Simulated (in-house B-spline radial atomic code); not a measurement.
# C: a fraction of an electron removed from 2p

Aim: the energy of C as a fraction of an electron is removed from 2p, to see how far it bends away from a straight line.

Program: in-house B-spline radial atomic code version 1. Level of theory: scalar-relativistic (spin-free one-electron X2C) revTPSS, spin-polarised, spherical fractional occupations, Fermi nucleus, basis-set limit. These are calculated values, not measurements, unless marked.

## (1) The atom as given

```
element       : carbon (Z = 6)
charge        : 0
electrons     : 6
configuration : [He] 2s2 2p2
Hamiltonian   : scalar-relativistic (X2C)
nucleus       : Fermi, rms radius 2.470 fm
```

The outer shells:

[He] 2s2 2p2
```
[He] core
2s [↑↓]
2p [↑ ][↑ ][  ]
```

Where spins are not typed, each open shell is filled with up spins first.

## (2) The start, at fraction 0

Settings of the run:

```ini
Z = 6
electrons = 6.0
configuration = [He] 2s2 2p2
hamiltonian = x2c
method = revtpss,revtpss
spin_polarised = True
nucleus = fermi
rms_radius = 2.4702
mass_number = 12
atomic_mass = 12.0
speed_of_light = 137.035999084
```

## (3) 0.09 electron removed from 2p

The settings differ from step 2 so:

```diff
@@ -1,4 +1,4 @@
 Z = 6
-electrons = 6.0
-configuration = [He] 2s2 2p2
+electrons = 5.91
+configuration = [He] 2s2 2p1.91
 hamiltonian = x2c
```

## (4) 0.2 electron removed from 2p

The settings differ from step 3 so:

```diff
@@ -1,4 +1,4 @@
 Z = 6
-electrons = 5.91
-configuration = [He] 2s2 2p1.91
+electrons = 5.8
+configuration = [He] 2s2 2p1.8
 hamiltonian = x2c
```

## (5) 0.36 electron removed from 2p

The settings differ from step 4 so:

```diff
@@ -1,4 +1,4 @@
 Z = 6
-electrons = 5.8
-configuration = [He] 2s2 2p1.8
+electrons = 5.64
+configuration = [He] 2s2 2p1.64
 hamiltonian = x2c
```

## (6) 0.45 electron removed from 2p

The settings differ from step 5 so:

```diff
@@ -1,4 +1,4 @@
 Z = 6
-electrons = 5.64
-configuration = [He] 2s2 2p1.64
+electrons = 5.55
+configuration = [He] 2s2 2p1.55
 hamiltonian = x2c
```

## (7) 0.5 electron removed from 2p

The settings differ from step 6 so:

```diff
@@ -1,4 +1,4 @@
 Z = 6
-electrons = 5.55
-configuration = [He] 2s2 2p1.55
+electrons = 5.5
+configuration = [He] 2s2 2p1.5
 hamiltonian = x2c
```

## (8) 0.6 electron removed from 2p

The settings differ from step 7 so:

```diff
@@ -1,4 +1,4 @@
 Z = 6
-electrons = 5.5
-configuration = [He] 2s2 2p1.5
+electrons = 5.4
+configuration = [He] 2s2 2p1.4
 hamiltonian = x2c
```

## (9) 0.71 electron removed from 2p

The settings differ from step 8 so:

```diff
@@ -1,4 +1,4 @@
 Z = 6
-electrons = 5.4
-configuration = [He] 2s2 2p1.4
+electrons = 5.29
+configuration = [He] 2s2 2p1.29
 hamiltonian = x2c
```

## (10) 0.84 electron removed from 2p

The settings differ from step 9 so:

```diff
@@ -1,4 +1,4 @@
 Z = 6
-electrons = 5.29
-configuration = [He] 2s2 2p1.29
+electrons = 5.16
+configuration = [He] 2s2 2p1.16
 hamiltonian = x2c
```

## (11) 0.89 electron removed from 2p

The settings differ from step 10 so:

```diff
@@ -1,4 +1,4 @@
 Z = 6
-electrons = 5.16
-configuration = [He] 2s2 2p1.16
+electrons = 5.11
+configuration = [He] 2s2 2p1.11
 hamiltonian = x2c
```

## (12) 1 electron removed from 2p

The settings differ from step 11 so:

```diff
@@ -1,4 +1,4 @@
 Z = 6
-electrons = 5.11
-configuration = [He] 2s2 2p1.11
+electrons = 5.0
+configuration = [He] 2s2 2p1
 hamiltonian = x2c
```

How does the energy change with the fraction, and which way and how far does it bend from the straight line between the ends?

As calculated:

| fraction | energy change (eV) | less the straight line (eV) | level 2p up (eV) | sum of <r²> (bohr²) |
| --- | --- | --- | --- | --- |
| 0 | 0.0000 | 0.0000 | -6.122 | 14.091 |
| 0.09 | 0.5921 | -0.4567 | -7.041 | 13.361 |
| 0.2 | 1.4300 | -0.9007 | -8.200 | 12.537 |
| 0.36 | 2.8810 | -1.3144 | -9.950 | 11.452 |
| 0.45 | 3.8221 | -1.4221 | -10.967 | 10.891 |
| 0.5 | 4.3848 | -1.4421 | -11.541 | 10.594 |
| 0.6 | 5.5971 | -1.3951 | -12.711 | 10.026 |
| 0.71 | 7.0674 | -1.2068 | -14.027 | 9.4398 |
| 0.84 | 8.9940 | -0.7952 | -15.620 | 8.7934 |
| 0.89 | 9.7906 | -0.5813 | -16.244 | 8.5569 |
| 1 | 11.6538 | 0.0000 | -17.636 | 8.0585 |

What this shows: From fraction 0 to 1 the energy changes by 11.654 eV. It sags under the straight line by up to 1.44 eV (at 0.5); exact theory is straight between whole electron numbers, so this convex bend is an error (delocalisation) that favours fractional charges. Slater's transition state, the slope from the orbital energy at fraction 0.5 (Janak's theorem), gives 11.541 eV for the whole step. The tabulated ionisation energy is 11.2603 ± 1.1e-06 eV (measured; NIST Atomic Spectra Database), so the whole step is off by +0.39 eV, and minus the highest level at fraction 0 (6.122 eV) by -5.14 eV. Open shells are averaged (over orientations, and over spins where the run is restricted), while tables refer to the lowest levels.

**Sources of the measured values.**

NIST Atomic Spectra Database reports: ionisation energy of C 11.2603 eV.

Timing: 11 timed runs behind this took 0.13 to 0.16 s of wall time each (median 0.14 s), on one thread (processor not recorded).
